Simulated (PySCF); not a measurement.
**CH6AsB (SMILES CB[AsH2]) at SVWN5/6-31G(d) (spherical functions)**

Aim: the vertical ionisation energy of CH6AsB at SVWN5/6-31G* (spherical functions), from 2 runs. The job is set up through a Python script.

Program for the calculation: PySCF 2.14.0.

**1. The structure to begin with**

The species is CH6AsB (9 atoms), meant as a singlet with charge 0. As SMILES, `CB[AsH2]`. Geometry: a GFN2-xTB relaxation, a rough one for these elements and not checked as a minimum. This is one conformer, not always the lowest.

Bond lengths: C1–B2 1.567 Å, B2–As3 2.036 Å, C1–H4 1.093 Å, C1–H5 1.088 Å, C1–H6 1.093 Å, B2–H7 1.174 Å, As3–H8 1.508 Å, As3–H9 1.507 Å. Some angles: C1–B2–As3 119.8°, C1–B2–H7 120.1°, As3–B2–H7 120.2°, B2–C1–H4 110.0°, B2–C1–H5 115.5°, B2–C1–H6 110.4°, B2–As3–H8 92.4°, B2–As3–H9 92.0°, H4–C1–H5 107.7°, H4–C1–H6 104.9°.

**2. The energy at SVWN5/6-31G(d) (spherical functions)**

input.py reads:

```python
from pyscf import gto, dft

mol = gto.M(
    atom='''
C       -0.669400       0.978610      -0.753440
B        0.372700      -0.061900      -0.219080
As      -0.027060      -1.111450       1.478610
H       -1.622760       0.482480      -0.953920
H       -0.378410       1.512160      -1.655940
H       -0.894950       1.721140       0.016000
H        1.377420      -0.239500      -0.800340
H        0.478160      -2.398890       0.876330
H        1.364310      -0.882660       2.011790
''',
    basis='6-31g*',
    max_memory=1860,
    charge=0,
    spin=0,
    verbose=4,
)

mf = dft.RKS(mol, xc='svwn')
mf.grids.level = 7
mf.conv_tol = 1e-10
mf.kernel()
if not mf.converged:
    mf = mf.newton().run(mf.mo_coeff, mf.mo_occ)

energy = mf.e_tot
print('E(%s) = %.9f' % ('SVWN5', energy))
```

Run with:

```console
$ OMP_NUM_THREADS=1 python input.py
```

Standard output:

```text
PySCF version 2.14.0

[INPUT] num. atoms = 9
[INPUT] num. electrons = 50
[INPUT] charge = 0
[INPUT] spin (= nelec alpha-beta = 2S) = 0
[INPUT] symmetry False subgroup None
[INPUT] Mole.unit = angstrom
[INPUT] Symbol           X                Y                Z      unit          X                Y                Z       unit  Magmom
[INPUT]  1 C     -0.669400000000   0.978610000000  -0.753440000000 AA   -1.264982667784   1.849304882761  -1.423795251292 Bohr   0.0
[INPUT]  2 B      0.372700000000  -0.061900000000  -0.219080000000 AA    0.704300926625  -0.116974047111  -0.414001199370 Bohr   0.0
[INPUT]  3 As    -0.027060000000  -1.111450000000   1.478610000000 AA   -0.051135988931  -2.100336101148   2.794167945043 Bohr   0.0
[INPUT]  4 H     -1.622760000000   0.482480000000  -0.953920000000 AA   -3.066571965899   0.911755060580  -1.802647544745 Bohr   0.0
[INPUT]  5 H     -0.378410000000   1.512160000000  -1.655940000000 AA   -0.715091262797   2.857568256522  -3.129273078712 Bohr   0.0
[INPUT]  6 H     -0.894950000000   1.721140000000   0.016000000000 AA   -1.691210395180   3.252483222034   0.030235617993 Bohr   0.0
[INPUT]  7 H      1.377420000000  -0.239500000000  -0.800340000000 AA    2.602946558498  -0.452589406833  -1.512423406534 Bohr   0.0
[INPUT]  8 H      0.478160000000  -2.398890000000   0.876330000000 AA    0.903591443722  -4.533245102958   1.656023694740 Bohr   0.0
[INPUT]  9 H      1.364310000000  -0.882660000000   2.011790000000 AA    2.578172249005  -1.667985661109   3.801732120139 Bohr   0.0

nuclear repulsion = 153.094843714831
number of shells = 36
number of NR pGTOs = 173
number of NR cGTOs = 72
basis = 6-31g*
ecp = {}

******** <class 'pyscf.dft.rks.RKS'> ********
method = RKS
initial guess = minao
damping factor = 0
level_shift factor = 0
DIIS = <class 'pyscf.scf.diis.CDIIS'>
diis_start_cycle = 1
diis_space = 8
diis_damp = 0
SCF conv_tol = 1e-10
SCF conv_tol_grad = None
SCF max_cycles = 50
direct_scf = True
direct_scf_tol = 1e-13
XC library pyscf.dft.libxc version 7.0.0
    S. Lehtola, C. Steigemann, M. J.T. Oliveira, and M. A.L. Marques.,  SoftwareX 7, 1–5 (2018)
XC functionals = svwn
    P. A. M. Dirac.,  Math. Proc. Cambridge Philos. Soc. 26, 376 (1930)
    F. Bloch.,  Z. Phys. 57, 545 (1929)
    S. H. Vosko, L. Wilk, and M. Nusair.,  Can. J. Phys. 58, 1200 (1980)
radial grids:
    Treutler-Ahlrichs [JCP 102, 346 (1995); DOI:10.1063/1.469408] (M4) radial grids

becke partition: Becke, JCP 88, 2547 (1988); DOI:10.1063/1.454033
pruning grids: <function nwchem_prune>
grids dens level: 7
symmetrized grids: False
atomic radii adjust function: <function treutler_atomic_radii_adjust>
small_rho_cutoff = 0
Set gradient conv threshold to 1e-05
Initial guess from minao.
tot grids = 560656
init E= -2297.34111222162
  HOMO = -0.293217138285407  LUMO = -0.1512262431729  gap/eV = 3.86377
cycle= 1 E= -2298.06605604221  delta_E= -0.725  |g|= 0.522  |ddm|= 2.62
  HOMO = -0.175534880136291  LUMO = -0.0490250326909036  gap/eV = 3.44251
cycle= 2 E= -2298.00479812395  delta_E= 0.0613  |g|= 0.678  |ddm|=  1.2
  HOMO = -0.208022671165999  LUMO = -0.098804830384192  gap/eV = 2.97197
cycle= 3 E= -2298.13018092205  delta_E= -0.125  |g|= 0.0922  |ddm|= 0.776
  HOMO = -0.216369771599922  LUMO = -0.0958283836681519  gap/eV = 3.28010
cycle= 4 E= -2298.13261458686  delta_E= -0.00243  |g|= 0.0112  |ddm|= 0.14
  HOMO = -0.216081163243195  LUMO = -0.0978016413482887  gap/eV = 3.21855
cycle= 5 E= -2298.13263699011  delta_E= -2.24e-05  |g|= 0.00937  |ddm|= 0.0298
  HOMO = -0.216162333381237  LUMO = -0.096730117964082  gap/eV = 3.24992
cycle= 6 E= -2298.1326665969  delta_E= -2.96e-05  |g|= 0.000711  |ddm|= 0.0127
  HOMO = -0.21620063055652  LUMO = -0.0967953783613855  gap/eV = 3.24918
cycle= 7 E= -2298.13266675384  delta_E= -1.57e-07  |g|= 0.00021  |ddm|= 0.00115
  HOMO = -0.216166305302492  LUMO = -0.096781123519047  gap/eV = 3.24864
cycle= 8 E= -2298.13266676331  delta_E= -9.47e-09  |g|= 6.55e-05  |ddm|= 0.000356
  HOMO = -0.216177598941987  LUMO = -0.096790043388356  gap/eV = 3.24870
cycle= 9 E= -2298.13266676439  delta_E= -1.08e-09  |g|= 1.33e-05  |ddm|= 0.000109
  HOMO = -0.216177718818243  LUMO = -0.0967905524318096  gap/eV = 3.24869
cycle= 10 E= -2298.13266676446  delta_E= -7.19e-11  |g|= 3.21e-06  |ddm|= 2.31e-05
  HOMO = -0.216177859915577  LUMO = -0.0967901172496859  gap/eV = 3.24871
Extra cycle  E= -2298.13266676445  delta_E= 1.82e-11  |g|= 4.05e-06  |ddm|= 1.3e-05
converged SCF energy = -2298.13266676445
E(SVWN5) = -2298.132666764
```

It took 24 s on 1 thread of Arm Neoverse V2, shared host; peak memory 0.27 GiB.

**3. The doublet cation at the same level**

job.py reads:

```python
from pyscf import gto, dft

mol = gto.M(
    atom='''
C     -1.264983     1.849305    -1.423795
B      0.704301    -0.116974    -0.414001
As    -0.051136    -2.100336     2.794168
H     -3.066572     0.911755    -1.802648
H     -0.715091     2.857568    -3.129273
H     -1.691210     3.252483     0.030236
H      2.602947    -0.452589    -1.512423
H      0.903591    -4.533245     1.656024
H      2.578172    -1.667986     3.801732
''',
    spin=1,
    basis='6-31g*',
    unit='bohr',
    charge=1,
    verbose=4,
    max_memory=1860,
)

ks = dft.UKS(mol)
ks.xc = 'svwn'
ks.conv_tol = 1e-10
ks.grids.level = 7
ks.kernel()
if not ks.converged:
    ks = ks.newton().run(ks.mo_coeff, ks.mo_occ)

energy = ks.e_tot
print(f'total energy: {energy:.8f} hartree')
```

Run with:

```console
$ OMP_NUM_THREADS=1 python job.py
```

Standard output:

```text
PySCF version 2.14.0

[INPUT] num. atoms = 9
[INPUT] num. electrons = 49
[INPUT] charge = 1
[INPUT] spin (= nelec alpha-beta = 2S) = 1
[INPUT] symmetry False subgroup None
[INPUT] Mole.unit = bohr
[INPUT] Symbol           X                Y                Z      unit          X                Y                Z       unit  Magmom
[INPUT]  1 C     -0.669400175801   0.978610062040  -0.753439867022 AA   -1.264983000000   1.849305000000  -1.423795000000 Bohr   0.0
[INPUT]  2 B      0.372700038828  -0.061899975070  -0.219079894498 AA    0.704301000000  -0.116974000000  -0.414001000000 Bohr   0.0
[INPUT]  3 As    -0.027060005858  -1.111449946475   1.478610029082 AA   -0.051136000000  -2.100336000000   2.794168000000 Bohr   0.0
[INPUT]  4 H     -1.622760018045   0.482479967942  -0.953920240911 AA   -3.066572000000   0.911755000000  -1.802648000000 Bohr   0.0
[INPUT]  5 H     -0.378409860934   1.512159864254  -1.655939958347 AA   -0.715091000000   2.857568000000  -3.129273000000 Bohr   0.0
[INPUT]  6 H     -0.894949790880   1.721139882505   0.016000202149 AA   -1.691210000000   3.252483000000   0.030236000000 Bohr   0.0
[INPUT]  7 H      1.377420233633  -0.239499784713  -0.800339784871 AA    2.602947000000  -0.452589000000  -1.512423000000 Bohr   0.0
[INPUT]  8 H      0.478159765192  -2.398889945517   0.876330161537 AA    0.903591000000  -4.533245000000   1.656024000000 Bohr   0.0
[INPUT]  9 H      1.364309868232  -0.882660179334   2.011789936425 AA    2.578172000000  -1.667986000000   3.801732000000 Bohr   0.0

nuclear repulsion = 153.094847369579
number of shells = 36
number of NR pGTOs = 173
number of NR cGTOs = 72
basis = 6-31g*
ecp = {}

******** <class 'pyscf.dft.uks.UKS'> ********
method = UKS
initial guess = minao
damping factor = 0
level_shift factor = 0
DIIS = <class 'pyscf.scf.diis.CDIIS'>
diis_start_cycle = 1
diis_space = 8
diis_damp = 0
SCF conv_tol = 1e-10
SCF conv_tol_grad = None
SCF max_cycles = 50
direct_scf = True
direct_scf_tol = 1e-13
number electrons alpha = 25  beta = 24
XC library pyscf.dft.libxc version 7.0.0
    S. Lehtola, C. Steigemann, M. J.T. Oliveira, and M. A.L. Marques.,  SoftwareX 7, 1–5 (2018)
XC functionals = svwn
    P. A. M. Dirac.,  Math. Proc. Cambridge Philos. Soc. 26, 376 (1930)
    F. Bloch.,  Z. Phys. 57, 545 (1929)
    S. H. Vosko, L. Wilk, and M. Nusair.,  Can. J. Phys. 58, 1200 (1980)
radial grids:
    Treutler-Ahlrichs [JCP 102, 346 (1995); DOI:10.1063/1.469408] (M4) radial grids

becke partition: Becke, JCP 88, 2547 (1988); DOI:10.1063/1.454033
pruning grids: <function nwchem_prune>
grids dens level: 7
symmetrized grids: False
atomic radii adjust function: <function treutler_atomic_radii_adjust>
small_rho_cutoff = 0
Set gradient conv threshold to 1e-05
tot grids = 560656
init E= -2297.3411122907
[... the frontier-level lines of each cycle are left out ...]

cycle= 1 E= -2297.72991331947  delta_E= -0.389  |g|= 0.386  |ddm|= 1.85
cycle= 2 E= -2297.31141542641  delta_E= 0.418  |g|= 0.795  |ddm|= 1.26
cycle= 3 E= -2297.77057248436  delta_E= -0.459  |g|= 0.157  |ddm|= 1.23
cycle= 4 E= -2297.79170369391  delta_E= -0.0211  |g|= 0.0594  |ddm|= 0.334
cycle= 5 E= -2297.79270870107  delta_E= -0.00101  |g|= 0.0488  |ddm|= 0.153
cycle= 6 E= -2297.79459033358  delta_E= -0.00188  |g|= 0.00634  |ddm|= 0.0706
cycle= 7 E= -2297.79461145467  delta_E= -2.11e-05  |g|= 0.00208  |ddm|= 0.0113
cycle= 8 E= -2297.79461508668  delta_E= -3.63e-06  |g|= 0.000439  |ddm|= 0.00375
cycle= 9 E= -2297.79461521219  delta_E= -1.26e-07  |g|= 8.77e-05  |ddm|= 0.000733
cycle= 10 E= -2297.79461521551  delta_E= -3.32e-09  |g|= 5.56e-05  |ddm|= 0.000206
cycle= 11 E= -2297.79461521816  delta_E= -2.66e-09  |g|= 1.47e-05  |ddm|= 9.97e-05
cycle= 12 E= -2297.7946152183  delta_E= -1.32e-10  |g|= 8.43e-06  |ddm|= 4.09e-05
cycle= 13 E= -2297.79461521837  delta_E= -7.82e-11  |g|= 1.48e-06  |ddm|= 2.03e-05
Extra cycle  E= -2297.79461521836  delta_E= 1.77e-11  |g|= 3.39e-06  |ddm|= 9.15e-06
converged SCF energy = -2297.79461521836  <S^2> = 0.75116135  2S+1 = 2.001161
total energy: -2297.79461522 hartree
```

Wall time 51 s (1 thread of Arm Neoverse V2, shared host); peak memory 0.27 GiB.

**4. Outcome**

At SVWN5/6-31G* (spherical functions):

```
                                          quantity           value
                      singlet CH6AsB: total energy  -2298.13267 Eh
                     singlet CH6AsB: dipole moment          1.32 D
                       singlet CH6AsB: HOMO energy        -5.88 eV
                       singlet CH6AsB: LUMO energy        -2.63 eV
                     singlet CH6AsB: HOMO–LUMO gap         3.25 eV
                      doublet cation: total energy  -2297.79462 Eh
doublet cation: HOMO energy (highest over α and β)       -13.24 eV
 doublet cation: LUMO energy (lowest over α and β)       -12.46 eV
                              doublet cation: ⟨S²⟩           0.751
vertical ionisation energy (to the doublet cation)        9.199 eV
```

**Reading.** Removing an electron at fixed nuclei costs 9.20 eV (212 kcal/mol). −ε(HOMO) before ionisation, 5.88 eV, is 3.32 eV below this ionisation energy. Mulliken charges (singlet CH6AsB) run from -0.67 on C1 to +0.21 on H4; they depend strongly on the basis.
